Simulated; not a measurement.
# MgRh: energies, forces and stress near the listed structure, part 2 of 2

How do energy, forces, pressure and gap of MgRh change under further strains and shifts, swapped elements, distortions that keep the symmetry, other functionals? Each case is one self-consistent run.

DFT PBE, scalar-relativistic, plane waves, PAW. Earlier steps stand in the parts before.

### 7 A distortion that keeps the symmetry

Against the listed cell: strain xx, yy, zz, yz, xz, xy = +0.0, +0.0, +0.0, +0.0, +0.0, +0.0 %.

The input, input.yaml:

```yaml
crystal:
  lattice:
    - [3.098022304, 0.0, 0.0]
    - [0.0, 3.098022304, 0.0]
    - [0.0, 0.0, 3.098022304]
  atoms:
    - { symbol: Mg, position: [0.0, 0.0, 0.0] }
    - { symbol: Rh, position: [0.5, 0.5, 0.5] }
basis:
  ecutwfc: 420
kpoints:
  mp_grid: { grid: [14, 14, 14] }
hamiltonian:
  xc: pbe
scf:
  occupations: { method: gaussian, width: 0.1 }
output:
  forces: true
  stress: true
  eigenvalues: true
```

Launch:

```bash
> dft run input.yaml --threads 1 --pin off --max-ram 1331MiB --backend cpu --events-out ev --progress --plain --runs-dir out
```

Output, shortened:

```text
Warning: RAYON_NUM_THREADS=1 ignored (pool sized by the plan → 1); use --threads N
[...]
Pseudopotentials: kind: paw
Pseudopotential: Mg, paw, valence charge 10, recommended cutoff 420 eV (normal), Mg.paw
Pseudopotential: Rh, paw, valence charge 17, recommended cutoff 420 eV (normal), Rh.paw
Functional definition: PBE
[...]
Crystal: 2 atoms, lattice volume = 29.734 Å³
Basis set: ecut = 420 eV, 587 PW (Γ), exchange–correlation on 48×48×48 points (8 copies of the dense FFT grid, shifted against one another)
Bands: 18, of which v1, the nominal top of the filled ones, is band 14 counted from 1 (13 counted from 0)
Symmetry: 48 space group operations
Space group: Pm-3m (ITA 221), of the structure as read, at distance tolerance 3.1e-5 Å
k-points: 120 of 2744
[...]
SCF iter   1: F=—  HF=-8327.561804 eV  |F-HF|=—  |Δ(HF+E_count)|=         —  Δρ=3.83e-3  dr2=7.05e-3  ethr=1.77e-3  ⟨swp⟩=4.9  Hψ=9397  notcnv=0
[...]
SCF iter   6: F=-8327.561987 eV  HF=-8327.561987 eV  |F-HF|=1.25e-9  |Δ(HF+E_count)|=   6.12e-8  Δρ=3.43e-6  dr2=2.17e-9  ethr=3.70e-10  ⟨swp⟩=5.6  Hψ=8557  notcnv=0
[...]
SCF converged after 6 iterations
Free energy (F): -8327.561987 eV
[...]
E sigma→0 (E₀):  -8327.558981 eV
Entropy (-TS):   -0.006012 eV (-3.006 meV/atom)
Fermi energy:    13.915545 eV
[...]
--- Forces (eV/Å), atoms counted from 1 ---
  atom   1  Mg    -0.00000000     0.00000000     0.00000000
  atom   2  Rh     0.00000000     0.00000000     0.00000000
[...]
--- Stress (GPa, compression-positive) ---
        2.827664       0.000000       0.000000
        0.000000       2.827664       0.000000
        0.000000       0.000000       2.827664
  P = ⅓ Tr σ = 2.8277 GPa (28.277 kbar)
--- Band table (eV; the first three rows and the last of 120) ---
  k-point 0: bands = ["-63.3016", "-60.0805", "-31.1955", "-31.1955", "-31.1955", "-26.8246", "-26.8246", "-26.8246", "6.9557", "11.0574", "11.0574", "13.7490", "13.7490", "13.7490", "22.2810", "22.2810", "22.2810", "25.3945"]
[...]
```

Wall time 4.5 s (1 thread of an x86-64 CPU, shared host); peak memory 0.36 GiB.

### 8 Changed: dispersion d3bjatm

Edit input.yaml of step 7 so:

```diff
@@ -14,2 +14,3 @@
   xc: pbe
+  dispersion: d3bjatm
 scf:
@@ -18,3 +19,3 @@
   forces: true
+  eigenvalues: true
   stress: true
-  eigenvalues: true
```

Launch:

```bash
> dft run input.yaml --threads 1 --pin off --max-ram 1331MiB --backend cpu --events-out ev --progress --plain --runs-dir out
```

Output, shortened:

```text
Warning: RAYON_NUM_THREADS=1 ignored (pool sized by the plan → 1); use --threads N
[...]
Pseudopotentials: kind: paw
Pseudopotential: Mg, paw, valence charge 10, recommended cutoff 420 eV (normal), Mg.paw
Pseudopotential: Rh, paw, valence charge 17, recommended cutoff 420 eV (normal), Rh.paw
Functional definition: PBE
[...]
Crystal: 2 atoms, lattice volume = 29.734 Å³
Basis set: ecut = 420 eV, 587 PW (Γ), exchange–correlation on 48×48×48 points (8 copies of the dense FFT grid, shifted against one another)
Bands: 18, of which v1, the nominal top of the filled ones, is band 14 counted from 1 (13 counted from 0)
Symmetry: 48 space group operations
Space group: Pm-3m (ITA 221), of the structure as read, at distance tolerance 3.1e-5 Å
k-points: 120 of 2744
[...]
SCF iter   1: F=—  HF=-8328.458815 eV  |F-HF|=—  |Δ(HF+E_count)|=         —  Δρ=3.83e-3  dr2=7.05e-3  ethr=1.77e-3  ⟨swp⟩=4.9  Hψ=9397  notcnv=0
[...]
SCF iter   6: F=-8328.458997 eV  HF=-8328.458997 eV  |F-HF|=1.25e-9  |Δ(HF+E_count)|=   6.12e-8  Δρ=3.43e-6  dr2=2.17e-9  ethr=3.70e-10  ⟨swp⟩=5.6  Hψ=8557  notcnv=0
[...]
SCF converged after 6 iterations
Free energy (F): -8328.458997 eV
[...]
E sigma→0 (E₀):  -8328.455991 eV
Entropy (-TS):   -0.006012 eV (-3.006 meV/atom)
Fermi energy:    13.915545 eV
[...]
--- Forces (eV/Å), atoms counted from 1 ---
  atom   1  Mg    -0.00000000     0.00000000     0.00000000
  atom   2  Rh     0.00000000    -0.00000000     0.00000000
[...]
--- Stress (GPa, compression-positive) ---
       -1.573676       0.000000       0.000000
        0.000000      -1.573676       0.000000
        0.000000       0.000000      -1.573676
  P = ⅓ Tr σ = -1.5737 GPa (-15.737 kbar)
--- Band table (eV; the first three rows and the last of 120) ---
  k-point 0: bands = ["-63.3016", "-60.0805", "-31.1955", "-31.1955", "-31.1955", "-26.8246", "-26.8246", "-26.8246", "6.9557", "11.0574", "11.0574", "13.7490", "13.7490", "13.7490", "22.2810", "22.2810", "22.2810", "25.3945"]
[...]
```

It took 5.2 s on 1 thread of an x86-64 CPU, shared host; peak memory 0.36 GiB.

```tsv
run	ending	energy change	pressure (GPa)	gap (eV)	force (eV/Å)	cycles	time
step 7	converged	0	2.8	0.00	0.00	6	4.5 s
variant	converged	-448.5 meV/atom (offset of the dispersion model)	-1.6	0.00	0.00	6	5.2 s
```

Changing the dispersion term moves the energy by -448.5 meV/atom, and the pressure goes from 2.8 to -1.6 GPa. The dispersion term adds attraction between atoms and pulls the pressure down.

### 9 Functional and cell changed: r2SCAN

What differs from the listed cell: strain xx, yy, zz, yz, xz, xy = -3.9, -3.9, -3.9, +0.0, +0.0, +0.0 %.

The input, input.yaml:

```yaml
crystal:
  lattice:
    - [2.977029536, 0.0, 0.0]
    - [0.0, 2.977029536, 0.0]
    - [0.0, 0.0, 2.977029536]
  atoms:
    - { symbol: Mg, position: [0.0, 0.0, 0.0] }
    - { symbol: Rh, position: [0.5, 0.5, 0.5] }
basis:
  ecutwfc: 500
kpoints:
  mp_grid: { grid: [14, 14, 14] }
hamiltonian:
  xc: r2scan
scf:
  occupations: { method: gaussian, width: 0.1 }
output:
  forces: true
  stress: true
  eigenvalues: true
  write_density: true
  write_potential: true
  elf: true
  volumetric_format: npy
```

Launch:

```bash
> dft run input.yaml --threads 1 --pin off --max-ram 1331MiB --backend cpu --events-out ev --progress --plain --runs-dir out
```

Output, shortened:

```text
Warning: RAYON_NUM_THREADS=1 ignored (pool sized by the plan → 1); use --threads N
[...]
Pseudopotentials: kind: paw
Pseudopotential: Mg, paw, valence charge 10, recommended cutoff 500 eV (meta_gga), Mg.paw
Pseudopotential: Rh, paw, valence charge 17, recommended cutoff 500 eV (meta_gga), Rh.paw
Functional definition: r2SCAN
[...]
Crystal: 2 atoms, lattice volume = 26.385 Å³
Basis set: ecut = 500 eV, 691 PW (Γ), exchange–correlation on 96×96×96 points (64 copies of the dense FFT grid, shifted against one another)
Bands: 18, of which v1, the nominal top of the filled ones, is band 14 counted from 1 (13 counted from 0)
Symmetry: 48 space group operations
Space group: Pm-3m (ITA 221), of the structure as read, at distance tolerance 3.0e-5 Å
k-points: 120 of 2744
[...]
SCF iter   1: F=—  HF=-8342.411883 eV  |F-HF|=—  |Δ(HF+E_count)|=         —  Δρ=1.14e-2  dr2=3.13e-2  dr2_τ=2.21e-2  ethr=1.77e-3  ⟨swp⟩=4.9  Hψ=9666  notcnv=0
[...]
SCF iter   8: F=-8342.451531 eV  HF=-8342.451531 eV  |F-HF|=3.33e-10  |Δ(HF+E_count)|=   9.75e-9  Δρ=1.40e-6  dr2=4.85e-10  dr2_τ=7.71e-11  ethr=3.70e-10  ⟨swp⟩=8.6  Hψ=12465  notcnv=0
[...]
SCF converged after 8 iterations
Free energy (F): -8342.451531 eV
[...]
E sigma→0 (E₀):  -8342.449321 eV
Entropy (-TS):   -0.004421 eV (-2.210 meV/atom)
Fermi energy:    16.019039 eV
[...]
--- Forces (eV/Å), atoms counted from 1 ---
  atom   1  Mg    -0.00000000     0.00000000    -0.00000000
  atom   2  Rh     0.00000000    -0.00000000     0.00000000
[...]
--- Stress (GPa, compression-positive) ---
       18.359014       0.000000       0.000000
        0.000000      18.359014       0.000000
       -0.000000       0.000000      18.359014
  P = ⅓ Tr σ = 18.3590 GPa (183.590 kbar)
--- Band table (eV; the first three rows and the last of 120) ---
  k-point 0: bands = ["-63.5551", "-60.7041", "-30.6409", "-30.6409", "-30.6409", "-25.7992", "-25.7992", "-25.7992", "8.1601", "12.4440", "12.4440", "15.7464", "15.7464", "15.7464", "25.7052", "25.7052", "25.7052", "28.8254"]
[...]
```

Wall time 14 s (1 thread of an x86-64 CPU, shared host); peak memory 0.42 GiB.

Density in a lattice plane of the grid's cell (edges 2.98 and 2.98 Å, at 0.000 of the third edge), which holds Mg.

Ten even steps from '0' (0.15 e/Å³) to '9' (31.48 e/Å³):
```
865210000000000000001256
543100000000000000000134
211000000000000000000011
000000000000000000000000
000000000000000000000000
000000000000000000000000
000000000000000000000000
000000000000000000000000
000000000000000000000000
000000000000000000000000
000000000000000000000000
000000000000000000000000
000000000000000000000000
000000000000000000000000
000000000000000000000000
000000000000000000000000
211000000000000000000011
543100000000000000000134
865210000000000000001256
986310000000000000001368
```
Columns run along the first of these edges and rows up along the second, over one cell in 24 and 20 even steps from the bottom left corner. Atoms in the plane (fractional): Mg at (0.00, 0.00).

ELF in the same plane.

Values, 12 rows by 12 columns:
```
0.30 0.36 0.34 0.11 0.09 0.28 0.35 0.28 0.09 0.11 0.34 0.36
0.37 0.34 0.19 0.07 0.18 0.33 0.37 0.33 0.18 0.07 0.19 0.34
0.15 0.11 0.07 0.14 0.30 0.36 0.36 0.36 0.30 0.14 0.07 0.11
0.06 0.09 0.18 0.30 0.36 0.36 0.36 0.36 0.36 0.30 0.18 0.09
0.25 0.28 0.33 0.36 0.36 0.35 0.35 0.35 0.36 0.36 0.33 0.28
0.34 0.35 0.37 0.36 0.36 0.35 0.35 0.35 0.36 0.36 0.37 0.35
0.25 0.28 0.33 0.36 0.36 0.35 0.35 0.35 0.36 0.36 0.33 0.28
0.06 0.09 0.18 0.30 0.36 0.36 0.36 0.36 0.36 0.30 0.18 0.09
0.15 0.11 0.07 0.14 0.30 0.36 0.36 0.36 0.30 0.14 0.07 0.11
0.37 0.34 0.19 0.07 0.18 0.33 0.37 0.33 0.18 0.07 0.19 0.34
0.30 0.36 0.34 0.11 0.09 0.28 0.35 0.28 0.09 0.11 0.34 0.36
0.18 0.30 0.37 0.15 0.06 0.25 0.34 0.25 0.06 0.15 0.37 0.30
```
Columns run along the first of these edges and rows up along the second, over one cell in 12 and 12 even steps from the bottom left corner. Atoms in the plane (fractional): Mg at (0.00, 0.00).

Both are smooth fields of the valence electrons: close to the nuclei they are not physical.

### 10 All points side by side

This closing draws on all 2 parts.

| step | case | energy (meV/atom) | pressure (GPa) | largest force (eV/Å) | gap on the mesh (eV) |
| --- | --- | --- | --- | --- | --- |
| 3 | one element swapped: Rh → Pd | n/a | 12.0 | 0.00 | 0.00 |
| 5 | a change within the space group | +0.0 | -9.7 | 0.00 | 0.00 |
| 7 | a distortion that keeps the symmetry | -53.9 | 2.8 | 0.00 | 0.00 |
| 9 | functional and cell changed: r2SCAN | n/a | 18.4 | 0.00 | 0.00 |

Energies are counted from step 5, with the smearing taken to zero. Other atoms or functionals have another zero of energy (n/a). A gap of 0.00 means none on the mesh at this level.

What this shows: The distorted cells of the listed formula and level show no gap on the mesh.
